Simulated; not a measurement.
The system is HfTaNO3.

```xyz
6
Lattice="3.5235 0.0000 0.0000 0.0000 3.5896 0.0000 0.0000 0.0000 5.2943" Properties=species:S:1:pos:R:3 pbc="T T T"
Ta    1.7617    1.7948    4.0272
Hf    0.0000    0.0000    1.2604
O     0.0000    1.7948    0.3135
O     1.7617    0.0000    2.3208
O     0.0000    1.7948    3.0421
N     1.7617    0.0000    4.9188
```

The cell comes from a database or a generator and needn't be the stable form of this composition.

- Program: an electronic-structure code
- Task: relaxation of cell and atoms
- Functional: r2SCAN
- Potentials or basis: built-in PAW
- Cutoff: 500 eV (not typed: the program's choice for these potentials)
- k mesh: 8 × 8 × 5
- Occupations: fermi-dirac, width 0.05 eV
- Spin: no spin polarisation

At the start: volume 11.16 Å³/atom.

Q: How do energy, volume and symmetry change on relaxing?

A: It ends after 7 steps and the volume is 10.92 Å³/atom (-2.1 %); space group Pmm2 (No. 25, to 0.05 Å).

The path:
```
step  energy change (eV)  largest force (eV/Å)  volume (Å³)
   1              0.0000                0.2978        66.96
   2             -0.0251                0.0935        65.12
   3             -0.0271                0.0270        65.51
   4             -0.0272                0.0166        65.54
   5             -0.0272                0.0138        65.53
   6             -0.0272                0.0072        65.52
   7             -0.0264                0.0072        65.52
```

Final structure:
```cif
data_structure
_symmetry_space_group_name_H-M 'P 1'
_symmetry_Int_Tables_number 1
_cell_length_a 3.4987
_cell_length_b 3.5625
_cell_length_c 5.2569
_cell_angle_alpha 90.000
_cell_angle_beta 90.000
_cell_angle_gamma 90.000
_cell_volume 65.52
loop_
_atom_site_label
_atom_site_type_symbol
_atom_site_fract_x
_atom_site_fract_y
_atom_site_fract_z
_atom_site_occupancy
Ta1 Ta 0.50000 0.50000 0.76042 1
Hf1 Hf 0.00000 0.00000 0.23805 1
O1 O 0.00000 0.50000 0.05751 1
O2 O 0.50000 0.00000 0.44021 1
O3 O 0.00000 0.50000 0.57498 1
N1 N 0.50000 0.00000 0.92882 1
```

Caveat: the plane-wave basis is chosen anew once the cell has moved, so the energies of steps on either side of that aren't comparable; the PAW data sets come from PBE, with cores solved anew for the run's functional, which leaves a small shift of forces and pressure.

A run of the r2SCAN cell relaxation behind this (6 atoms in its input) needed 2.9 min (wall time) on 2 threads of Arm Neoverse V1, with a peak memory of 0.61 GiB. Command: `dft run input.yaml --threads 2 --pin off --max-ram 5632MiB --backend cpu --events-out ev --progress --plain --runs-dir out`. The host was shared with other jobs. The program was a development build.
